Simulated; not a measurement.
# Si₄H₈O: a spread of methods and bases

Aim: run Si₄H₈O under a spread of inputs, and see what each costs and gives.

Computed with an electronic-structure code, Gaussian basis. Level: the settings change from run to run.

### Step 1. The geometry

The geometry comes from an earlier relaxation with PBE0-D4 in a triple-zeta def2 set; it is a stationary point, not always the lowest conformer.

13 atoms, charge 0, spin multiplicity 1.

Atoms are counted from 1 here; the program's logs count them from 0.

Bond lengths: Si1–Si2 2.340 Å, Si1–H6 1.486 Å, Si1–H7 1.488 Å, Si1–H8 1.484 Å, Si2–Si3 2.334 Å, Si2–H9 1.487 Å, Si2–H10 1.490 Å, Si3–O4 1.647 Å, Si3–Si5 2.474 Å, Si3–H11 1.484 Å, Si3–H13 1.576 Å, O4–Si5 1.723 Å, Si5–H12 1.549 Å. Angles: Si2–Si1–H6 108.7°, Si2–Si1–H7 109.8°, Si2–Si1–H8 110.4°, H6–Si1–H7 108.9°, H6–Si1–H8 109.7°, H7–Si1–H8 109.3°, Si1–Si2–Si3 106.4°, Si1–Si2–H9 112.5°, Si1–Si2–H10 110.4°, Si3–Si2–H9 109.9°, Si3–Si2–H10 109.3°, H9–Si2–H10 108.3°, Si2–Si3–O4 112.9°, Si2–Si3–Si5 114.7°, Si2–Si3–H11 118.7°, Si2–Si3–H13 110.7°, O4–Si3–Si5 44.0°, O4–Si3–H11 112.8° and more.

### Step 2. wB97X/def2-mTZVPP

Set apart from the defaults: multiplicity 3, atoms shaken by 0.03 Å, a grid of angular degree 47.

in.yaml

```yaml
crystal:
  periodic: [false, false, false]
  atoms:
    - {symbol: Si, position_ang: [-1.791429, 0.930742, 0.539550]}
    - {symbol: Si, position_ang: [0.362683, 1.299442, -0.131565]}
    - {symbol: Si, position_ang: [1.539020, -0.666454, 0.210532]}
    - {symbol: O, position_ang: [0.577308, -1.860644, 0.818674]}
    - {symbol: Si, position_ang: [0.392068, -2.757259, -0.658838]}
    - {symbol: H, position_ang: [-1.859509, 0.719572, 1.974918]}
    - {symbol: H, position_ang: [-2.655479, 2.162147, 0.220670]}
    - {symbol: H, position_ang: [-2.432615, -0.187600, -0.174769]}
    - {symbol: H, position_ang: [0.475680, 1.648701, -1.613802]}
    - {symbol: H, position_ang: [1.000964, 2.442391, 0.588028]}
    - {symbol: H, position_ang: [2.835793, -0.591615, 0.959824]}
    - {symbol: H, position_ang: [-0.378129, -1.646155, -1.462603]}
    - {symbol: H, position_ang: [1.829779, -1.464122, -1.097913]}
basis:
  gaussian: {orbitals: def2-mTZVPP, final_grid: {core_spheres: 20, valence_spheres: 16, degree: 47}}
magnetization: {spin_polarized: true, initial_magnetization: 2}
hamiltonian: {xc: {name: wB97X}}
output: {forces: true}
```

Started as:

```sh
dft run in.yaml --threads 4 --pin off --events-out ev --progress --plain --max-ram 10444MiB
```

The log of the run:

```text
Functional definition: wB97X
  name "wB97X"
  cite "Chai & Head-Gordon, J. Chem. Phys. 128, 084106 (2008) doi:10.1063/1.2834918"
  cite "Becke, J. Chem. Phys. 107, 8554 (1997) doi:10.1063/1.475007"
  parameter omega = 0.3/bohr
  parameter cx = 0.157706
  parameter cx1 = 0.726479
  parameter cx2 = 1.04760
  parameter cx3 = -5.70635
  parameter cx4 = 13.2794
  parameter css1 = -4.33879
  parameter css2 = 18.2308
  parameter css3 = -31.7430
  parameter css4 = 17.2901
  parameter cos1 = 2.37031
  parameter cos2 = -11.3995
  parameter cos3 = 6.58405
  parameter cos4 = -3.78132
  # The coefficients of nought are those of the uniform gas.
  exchange = spin_sum(e_x_unif_sr(omega)*poly(b97_u_x, 1 - cx, cx1, cx2, cx3, cx4)) + cx*exact_x_sr(omega)
      + exact_x_lr(omega)
  correlation = spin_sum(e_c_pw_same_spin*poly(b97_u_same, 1, css1, css2, css3, css4))
      + integral(e_c_pw_opposite_spin*poly(b97_u_opposite, 1, cos1, cos2, cos3, cos4))
1607 factors; integrals over basis functions are off by at most 1.7e-3 eV
569 factors; integrals over basis functions are off by at most 2.7e-6 eV
mean field evaluation 1: about -33679.5718 eV, gradient 3.8e1 eV
mean field evaluation 2: about -33672.6881 eV, gradient 5.9e1 eV
mean field evaluation 4: about -33685.3687 eV, gradient 1.0e0 eV
mean field evaluation 8: about -33685.4307 eV, gradient 2.9e-1 eV
mean field evaluation 16: about -33685.4364 eV, gradient 5.8e-3 eV
mean field -33685.43642027 eV, -1237.9169556361 hartree, gradient 6.1e-5 eV, S^2 2.006272; 0 other end points of the search recorded, 0 dependent functions left out
the calculation of the forces begins
reference -33685.43638264 eV, -1237.9169542532 hartree; 37, 35 occupied and 135, 137 virtual orbitals, 1607 factors
Total energy: -33685.43638264 eV, -1237.9169542532 hartree
Atom 0 at    -1.791429     0.930742     0.539550 Å, force    -1.298082     1.019107    -0.511004 eV/Å
Atom 1 at     0.362683     1.299442    -0.131565 Å, force     0.742978     0.653602    -0.846302 eV/Å
Atom 2 at     1.539020    -0.666454     0.210532 Å, force     1.775245     0.330836    -0.026522 eV/Å
Atom 3 at     0.577308    -1.860644     0.818674 Å, force    -0.209690    -1.277492    -0.834573 eV/Å
Atom 4 at     0.392068    -2.757259    -0.658838 Å, force    -1.819563     0.748749     0.682713 eV/Å
Atom 5 at    -1.859509     0.719572     1.974918 Å, force     0.049774    -0.156381     0.547901 eV/Å
Atom 6 at    -2.655479     2.162147     0.220670 Å, force     0.537741    -0.614671     0.189370 eV/Å
Atom 7 at    -2.432615    -0.187600    -0.174769 Å, force     0.099806    -0.217991    -0.056394 eV/Å
Atom 8 at     0.475680     1.648701    -1.613802 Å, force    -0.173980    -0.225307     0.634624 eV/Å
Atom 9 at     1.000964     2.442391     0.588028 Å, force    -0.141106    -0.157491     0.032560 eV/Å
Atom 10 at     2.835793    -0.591615     0.959824 Å, force    -0.293377     0.170622     0.020062 eV/Å
Atom 11 at    -0.378129    -1.646155    -1.462603 Å, force     0.206238    -1.335238    -0.079041 eV/Å
Atom 12 at     1.829779    -1.464122    -1.097913 Å, force     0.524015     1.061653     0.246607 eV/Å
Dipole moment:     0.161357     0.125330    -0.167097 e Å
```

Run time: 5.5 s. Hardware: 4 threads of AMD EPYC 9B45, shared host; peak memory 0.96 GiB.

Largest force 2.083 eV/Å, dipole 1.27 D, ⟨S²⟩ 2.006.

### Step 3. PBEsol/6-31G

Set apart from the defaults: charge -1, multiplicity 2.

in.yaml

```yaml
crystal:
  periodic: [false, false, false]
  atoms:
    - {symbol: Si, position_ang: [-1.821716, 0.961501, 0.509018]}
    - {symbol: Si, position_ang: [0.386295, 1.298725, -0.190086]}
    - {symbol: Si, position_ang: [1.524126, -0.694381, 0.236845]}
    - {symbol: O, position_ang: [0.540015, -1.884441, 0.810749]}
    - {symbol: Si, position_ang: [0.449807, -2.719718, -0.694028]}
    - {symbol: H, position_ang: [-1.825938, 0.719894, 1.975224]}
    - {symbol: H, position_ang: [-2.634005, 2.173495, 0.218267]}
    - {symbol: H, position_ang: [-2.413632, -0.204613, -0.191940]}
    - {symbol: H, position_ang: [0.480018, 1.636292, -1.635648]}
    - {symbol: H, position_ang: [1.015780, 2.402114, 0.589295]}
    - {symbol: H, position_ang: [2.825908, -0.634344, 0.946408]}
    - {symbol: H, position_ang: [-0.382114, -1.654670, -1.450451]}
    - {symbol: H, position_ang: [1.875955, -1.434557, -1.108950]}
basis:
  gaussian: {orbitals: 6-31G}
total_charge: -1
magnetization: {spin_polarized: true, initial_magnetization: 1}
hamiltonian: {xc: {name: PBEsol}}
output: {forces: true}
```

The command is unchanged.

The log of the run:

```text
Functional definition: PBEsol
  name "PBEsol"
  cite "Perdew et al., Phys. Rev. Lett. 100, 136406 (2008) doi:10.1103/PhysRevLett.100.136406"
  cite "Perdew, Burke & Ernzerhof, Phys. Rev. Lett. 77, 3865 (1996) doi:10.1103/PhysRevLett.77.3865"
  parent pbesol
  exchange = pbesol_x
  correlation = pbesol_c
891 factors; integrals over basis functions are off by at most 1.8e-4 eV
mean field evaluation 1: about -33594.3367 eV, gradient 2.2e1 eV
mean field evaluation 2: about -33574.4424 eV, gradient 6.8e1 eV
mean field evaluation 4: about -33596.6334 eV, gradient 4.1e0 eV
mean field evaluation 8: about -33596.7900 eV, gradient 1.0e-1 eV
mean field evaluation 16: about -33596.7901 eV, gradient 6.8e-5 eV
mean field evaluation 32: about -33594.9853 eV, gradient 2.1e0 eV
mean field -33596.79008374 eV, -1234.6592628553 hartree, gradient 2.4e-5 eV, S^2 0.751768; 4 other end points of the search recorded, 0 dependent functions left out
the calculation of the forces begins
reference -33596.79013373 eV, -1234.6592646922 hartree; 37, 36 occupied and 40, 41 virtual orbitals, 891 factors
Total energy: -33596.79013373 eV, -1234.6592646922 hartree
Atom 0 at    -1.821716     0.961501     0.509018 Å, force     0.606364     0.133272    -0.229584 eV/Å
Atom 1 at     0.386295     1.298725    -0.190086 Å, force     0.047333    -0.803114     0.464242 eV/Å
Atom 2 at     1.524126    -0.694381     0.236845 Å, force     2.177074     3.663831    -0.589271 eV/Å
Atom 3 at     0.540015    -1.884441     0.810749 Å, force    -1.148580    -0.485563     3.438276 eV/Å
Atom 4 at     0.449807    -2.719718    -0.694028 Å, force    -1.203717    -4.237930    -2.895514 eV/Å
Atom 5 at    -1.825938     0.719894     1.975224 Å, force    -0.089372    -0.024844     0.551515 eV/Å
Atom 6 at    -2.634005     2.173495     0.218267 Å, force    -0.616592     0.496839    -0.052934 eV/Å
Atom 7 at    -2.413632    -0.204613    -0.191940 Å, force    -0.250082    -0.402269    -0.238202 eV/Å
Atom 8 at     0.480018     1.636292    -1.635648 Å, force    -0.075219     0.285167    -0.597384 eV/Å
Atom 9 at     1.015780     2.402114     0.589295 Å, force     0.171995     0.650694     0.263021 eV/Å
Atom 10 at     2.825908    -0.634344     0.946408 Å, force     0.614891     0.220921     0.855854 eV/Å
Atom 11 at    -0.382114    -1.654670    -1.450451 Å, force    -0.538499     0.604058    -0.516304 eV/Å
Atom 12 at     1.875955    -1.434557    -1.108950 Å, force     0.304405    -0.101062    -0.453714 eV/Å
Dipole moment:    -0.155309     1.327956     0.181951 e Å
```

Run time: 1.2 s. Hardware: 4 threads of AMD EPYC 9B45, shared host.

Largest force 5.272 eV/Å, ⟨S²⟩ 0.752.

### Step 4. B97/def2-SVPD

in.yaml, as its differences from that of step 3:

```diff
@@ -17,6 +17,4 @@
 basis:
-  gaussian: {orbitals: 6-31G}
-total_charge: -1
-magnetization: {spin_polarized: true, initial_magnetization: 1}
-hamiltonian: {xc: {name: PBEsol}}
+  gaussian: {orbitals: def2-SVPD}
+hamiltonian: {xc: {name: B97}}
 output: {forces: true}
```

Launched as before.

The log of the run:

```text
Functional definition: B97
  name "B97"
  cite "Becke, J. Chem. Phys. 107, 8554 (1997) doi:10.1063/1.475007"
  parameter cx = 0.1943
  parameter cx0 = 0.8094
  parameter cx1 = 0.5073
  parameter cx2 = 0.7481
  parameter css0 = 0.1737
  parameter css1 = 2.3487
  parameter css2 = -2.4868
  parameter cos0 = 0.9454
  parameter cos1 = 0.7471
  parameter cos2 = -4.5961
  exchange = spin_sum(e_x_unif_s*poly(b97_u_x, cx0, cx1, cx2)) + cx*exact_x
  correlation = spin_sum(e_c_pw_same_spin*poly(b97_u_same, css0, css1, css2))
      + integral(e_c_pw_opposite_spin*poly(b97_u_opposite, cos0, cos1, cos2))
1645 factors; their error is unknown
mean field evaluation 1: about -33665.5966 eV, gradient 5.5e1 eV
mean field evaluation 2: about -33635.9228 eV, gradient 1.3e2 eV
mean field evaluation 4: about -33671.1511 eV, gradient 3.9e0 eV
mean field evaluation 8: about -33671.2146 eV, gradient 2.7e-2 eV
mean field evaluation 16: about -33671.4132 eV, gradient 2.7e-5 eV
mean field -33671.41320048 eV, -1237.4016118141 hartree, gradient 2.7e-5 eV, S^2 0.000000; 0 other end points of the search recorded, 0 dependent functions left out
the calculation of the forces begins
reference -33671.41323684 eV, -1237.4016131504 hartree; 36, 36 occupied and 147, 147 virtual orbitals, 1645 factors
Total energy: -33671.41323684 eV, -1237.4016131504 hartree
Atom 0 at    -1.821716     0.961501     0.509018 Å, force    -0.107048     0.026366     0.021270 eV/Å
Atom 1 at     0.386295     1.298725    -0.190086 Å, force     0.032888     0.108175    -0.030545 eV/Å
Atom 2 at     1.524126    -0.694381     0.236845 Å, force     0.814865     0.894221    -0.222967 eV/Å
Atom 3 at     0.540015    -1.884441     0.810749 Å, force    -0.575918    -0.373627     1.071829 eV/Å
Atom 4 at     0.449807    -2.719718    -0.694028 Å, force    -0.176604    -0.782733    -0.815478 eV/Å
Atom 5 at    -1.825938     0.719894     1.975224 Å, force    -0.012546    -0.020353     0.117423 eV/Å
Atom 6 at    -2.634005     2.173495     0.218267 Å, force    -0.069677     0.090072    -0.019342 eV/Å
Atom 7 at    -2.413632    -0.204613    -0.191940 Å, force    -0.062585    -0.083208    -0.046292 eV/Å
Atom 8 at     0.480018     1.636292    -1.635648 Å, force     0.010071     0.035771    -0.117618 eV/Å
Atom 9 at     1.015780     2.402114     0.589295 Å, force     0.053630     0.089852     0.054754 eV/Å
Atom 10 at     2.825908    -0.634344     0.946408 Å, force     0.104999    -0.005815     0.058185 eV/Å
Atom 11 at    -0.382114    -1.654670    -1.450451 Å, force    -0.079038     0.013369    -0.050901 eV/Å
Atom 12 at     1.875955    -1.434557    -1.108950 Å, force     0.066962     0.007911    -0.020319 eV/Å
Dipole moment:     0.101843     0.369978    -0.048854 e Å
```

Run time: 3.2 s. Hardware: 4 threads of AMD EPYC 9B45, shared host; peak memory 0.7 GiB.

Largest force 1.273 eV/Å, dipole 1.86 D.

### Step 5. B3LYP5/x2c-TZVPPall

Set apart from the defaults: charge -1, multiplicity 2, coordinates scaled by 0.92.

in.yaml

```yaml
crystal:
  periodic: [false, false, false]
  atoms:
    - {symbol: Si, position_ang: [-1.675979, 0.884581, 0.468296]}
    - {symbol: Si, position_ang: [0.355392, 1.194827, -0.174879]}
    - {symbol: Si, position_ang: [1.402196, -0.638830, 0.217897]}
    - {symbol: O, position_ang: [0.496814, -1.733685, 0.745889]}
    - {symbol: Si, position_ang: [0.413822, -2.502140, -0.638506]}
    - {symbol: H, position_ang: [-1.679863, 0.662303, 1.817206]}
    - {symbol: H, position_ang: [-2.423285, 1.999616, 0.200806]}
    - {symbol: H, position_ang: [-2.220542, -0.188244, -0.176585]}
    - {symbol: H, position_ang: [0.441616, 1.505388, -1.504797]}
    - {symbol: H, position_ang: [0.934518, 2.209945, 0.542152]}
    - {symbol: H, position_ang: [2.599836, -0.583597, 0.870695]}
    - {symbol: H, position_ang: [-0.351544, -1.522297, -1.334415]}
    - {symbol: H, position_ang: [1.725879, -1.319793, -1.020234]}
basis:
  gaussian: {orbitals: x2c-TZVPPall}
total_charge: -1
magnetization: {spin_polarized: true, initial_magnetization: 1}
hamiltonian: {xc: {name: B3LYP5}}
output: {forces: true}
```

The command is unchanged.

The log of the run:

```text
Functional definition: B3LYP5
  name "B3LYP5"
  cite "Stephens, Devlin, Chabalowski & Frisch, J. Phys. Chem. 98, 11623 (1994) doi:10.1021/j100096a001"
  cite "Becke, Phys. Rev. A 38, 3098 (1988) doi:10.1103/PhysRevA.38.3098"
  cite "Lee, Yang & Parr, Phys. Rev. B 37, 785 (1988) doi:10.1103/PhysRevB.37.785"
  cite "Vosko, Wilk & Nusair, Can. J. Phys. 58, 1200 (1980) doi:10.1139/p80-159"
  parameter a0 = 0.2
  parameter ax = 0.72
  parameter ac = 0.81
  exchange = (1 - a0 - ax)*slater_x + ax*b88_x + a0*exact_x
  correlation = (1 - ac)*vwn5_c + ac*lyp_c
1831 factors; their error is unknown
mean field evaluation 1: about -33746.8790 eV, gradient 2.8e1 eV
mean field evaluation 2: about -33743.7757 eV, gradient 4.2e1 eV
mean field evaluation 4: about -33749.7877 eV, gradient 1.6e0 eV
mean field evaluation 8: about -33749.8027 eV, gradient 7.6e-2 eV
mean field evaluation 16: about -33749.8367 eV, gradient 2.3e-3 eV
mean field evaluation 32: about -33749.8230 eV, gradient 1.1e0 eV
mean field -33749.83666764 eV, -1240.2836210750 hartree, gradient 3.5e-5 eV, S^2 0.758068; 5 other end points of the search recorded, 0 dependent functions left out
the calculation of the forces begins
reference -33749.83697938 eV, -1240.2836325312 hartree; 37, 36 occupied and 274, 275 virtual orbitals, 1831 factors
Total energy: -33749.83697938 eV, -1240.2836325312 hartree
Relativity: scalar
Atom 0 at    -1.675979     0.884581     0.468296 Å, force     0.273150     0.266543    -0.186243 eV/Å
Atom 1 at     0.355392     1.194827    -0.174879 Å, force     0.617302    -0.447867     0.243888 eV/Å
Atom 2 at     1.402196    -0.638830     0.217897 Å, force     2.935917     4.574876    -0.574293 eV/Å
Atom 3 at     0.496814    -1.733685     0.745889 Å, force    -2.783344    -2.133491     5.957943 eV/Å
Atom 4 at     0.413822    -2.502140    -0.638506 Å, force    -0.697543    -6.002156    -3.598647 eV/Å
Atom 5 at    -1.679863     0.662303     1.817206 Å, force    -0.155725    -0.358983     2.728132 eV/Å
Atom 6 at    -2.423285     1.999616     0.200806 Å, force    -1.941899     2.207126    -0.465084 eV/Å
Atom 7 at    -2.220542    -0.188244    -0.176585 Å, force    -1.252466    -2.103267    -1.229881 eV/Å
Atom 8 at     0.441616     1.505388    -1.504797 Å, force    -0.068711     0.894784    -2.807109 eV/Å
Atom 9 at     0.934518     2.209945     0.542152 Å, force     1.049573     2.231313     1.390994 eV/Å
Atom 10 at     2.599836    -0.583597     0.870695 Å, force     2.463959     0.233942     1.711092 eV/Å
Atom 11 at    -0.351544    -1.522297    -1.334415 Å, force    -1.165721     1.376340    -1.364442 eV/Å
Atom 12 at     1.725879    -1.319793    -1.020234 Å, force     0.725509    -0.739160    -1.806352 eV/Å
Dipole moment:    -0.148684     0.941929     0.219127 e Å
```

It took 9 s on 4 threads of AMD EPYC 9B45, shared host; peak memory 1.6 GiB.

Largest force 7.033 eV/Å, ⟨S²⟩ 0.758.

### Step 6. SPW92/cc-pVDZ

Set apart from the defaults: a point charge of 1.00 e beside it.

in.yaml

```yaml
crystal:
  periodic: [false, false, false]
  atoms:
    - {symbol: Si, position_ang: [-1.821716, 0.961501, 0.509018]}
    - {symbol: Si, position_ang: [0.386295, 1.298725, -0.190086]}
    - {symbol: Si, position_ang: [1.524126, -0.694381, 0.236845]}
    - {symbol: O, position_ang: [0.540015, -1.884441, 0.810749]}
    - {symbol: Si, position_ang: [0.449807, -2.719718, -0.694028]}
    - {symbol: H, position_ang: [-1.825938, 0.719894, 1.975224]}
    - {symbol: H, position_ang: [-2.634005, 2.173495, 0.218267]}
    - {symbol: H, position_ang: [-2.413632, -0.204613, -0.191940]}
    - {symbol: H, position_ang: [0.480018, 1.636292, -1.635648]}
    - {symbol: H, position_ang: [1.015780, 2.402114, 0.589295]}
    - {symbol: H, position_ang: [2.825908, -0.634344, 0.946408]}
    - {symbol: H, position_ang: [-0.382114, -1.654670, -1.450451]}
    - {symbol: H, position_ang: [1.875955, -1.434557, -1.108950]}
basis:
  gaussian: {orbitals: cc-pVDZ, point_charges: [{charge: 1.00, position_ang: [6.793, -0.889, 0.865]}]}
hamiltonian: {xc: {name: SPW92}}
```

The command is unchanged.

The log of the run:

```text
Functional definition: SPW92
  name "SPW92"
  cite "Dirac, Proc. Camb. Phil. Soc. 26, 376 (1930) doi:10.1017/S0305004100016108"
  cite "Slater, Phys. Rev. 81, 385 (1951) doi:10.1103/PhysRev.81.385"
  cite "Perdew & Wang, Phys. Rev. B 45, 13244 (1992) doi:10.1103/PhysRevB.45.13244"
  exchange = slater_x
  correlation = pw_c
1551 factors; their error is unknown
mean field evaluation 1: about -33538.2262 eV, gradient 5.5e1 eV
mean field evaluation 2: about -33465.3372 eV, gradient 1.7e2 eV
mean field evaluation 4: about -33543.9823 eV, gradient 1.1e1 eV
mean field evaluation 8: about -33544.4700 eV, gradient 3.2e-1 eV
mean field evaluation 16: about -33544.4357 eV, gradient 1.2e-4 eV
mean field -33544.43572243 eV, -1232.7352755641 hartree, gradient 3.2e-5 eV, S^2 0.000000; 0 other end points of the search recorded, 0 dependent functions left out
reference -33544.43576825 eV, -1232.7352772480 hartree; 36, 36 occupied and 90, 90 virtual orbitals, 1551 factors
Total energy: -33544.43576825 eV, -1232.7352772480 hartree
```

Run time: 0.4 s. Hardware: 4 threads of AMD EPYC 9B45, shared host.

### Step 7. B2GP-PLYP/6-31G

Options: density fitting with def2-universal-jkfit.

in.yaml, as its differences from that of step 6:

```diff
@@ -17,3 +17,4 @@
 basis:
-  gaussian: {orbitals: cc-pVDZ, point_charges: [{charge: 1.00, position_ang: [6.793, -0.889, 0.865]}]}
-hamiltonian: {xc: {name: SPW92}}
+  gaussian: {orbitals: 6-31G, fitting: {mean_field: def2-universal-jkfit}}
+hamiltonian: {xc: {name: B2GP-PLYP}}
+output: {forces: true}
```

Launched as before.

The log of the run:

```text
Functional definition: B2GP-PLYP
  name "B2GP-PLYP"
  cite "Karton, Tarnopolsky, Lamère, Schatz & Martin, J. Phys. Chem. A 112, 12868 (2008) doi:10.1021/jp801805p"
  cite "Becke, Phys. Rev. A 38, 3098 (1988) doi:10.1103/PhysRevA.38.3098"
  cite "Lee, Yang & Parr, Phys. Rev. B 37, 785 (1988) doi:10.1103/PhysRevB.37.785"
  parameter a = 0.65
  parameter c = 0.36
  exchange = (1 - a)*b88_x + a*exact_x
  correlation = (1 - c)*lyp_c + c*(mp2_os + mp2_ss)
733 factors; integrals over basis functions are off by at most 8.2e-2 eV
mean field evaluation 1: about -33648.5658 eV, gradient 4.3e1 eV
mean field evaluation 2: about -33648.5650 eV, gradient 4.3e1 eV
mean field evaluation 4: about -33652.3051 eV, gradient 2.0e0 eV
mean field evaluation 8: about -33652.3253 eV, gradient 2.1e-2 eV
mean field evaluation 16: about -33652.3253 eV, gradient 3.5e-6 eV
mean field -33652.32525614 eV, -1236.7001427980 hartree, gradient 3.5e-6 eV, S^2 0.000000; 0 other end points of the search recorded, 0 dependent functions left out
21 core orbitals not correlated: weight in the atoms' cores, before any rotation towards them, 1.000 or more for the frozen orbitals, at most 0.000 for the correlated occupied ones
reference -33652.32540475 eV, -1236.7001482591 hartree; 15, 15 occupied and 41, 41 virtual orbitals, 733 factors
second order -10.97354303 eV of doubles, -0.00000000 eV of singles
the calculation of the forces begins
Total energy: -33656.27588024 eV, -1236.8453255556 hartree
Atom 0 at    -1.821716     0.961501     0.509018 Å, force    -0.116124    -0.005590     0.068073 eV/Å
Atom 1 at     0.386295     1.298725    -0.190086 Å, force    -0.008467     0.161230    -0.099857 eV/Å
Atom 2 at     1.524126    -0.694381     0.236845 Å, force     2.544043     3.249721    -0.257781 eV/Å
Atom 3 at     0.540015    -1.884441     0.810749 Å, force    -1.625908    -1.094083     2.632498 eV/Å
Atom 4 at     0.449807    -2.719718    -0.694028 Å, force    -0.915953    -2.914388    -2.156177 eV/Å
Atom 5 at    -1.825938     0.719894     1.975224 Å, force    -0.016523    -0.034071     0.215151 eV/Å
Atom 6 at    -2.634005     2.173495     0.218267 Å, force    -0.140922     0.198006    -0.045458 eV/Å
Atom 7 at    -2.413632    -0.204613    -0.191940 Å, force    -0.094440    -0.166974    -0.103300 eV/Å
Atom 8 at     0.480018     1.636292    -1.635648 Å, force     0.033371     0.058244    -0.214695 eV/Å
Atom 9 at     1.015780     2.402114     0.589295 Å, force     0.126891     0.138976     0.120448 eV/Å
Atom 10 at     2.825908    -0.634344     0.946408 Å, force     0.184891     0.012798     0.102287 eV/Å
Atom 11 at    -0.382114    -1.654670    -1.450451 Å, force    -0.299894     0.169378    -0.173474 eV/Å
Atom 12 at     1.875955    -1.434557    -1.108950 Å, force     0.329036     0.226753    -0.087716 eV/Å
Dipole moment:     0.138498     0.442318    -0.169615 e Å
```

It took 1.1 s on 4 threads of AMD EPYC 9B45, shared host.

Largest force 4.135 eV/Å, dipole 2.37 D.

[end of part 1 of 2]
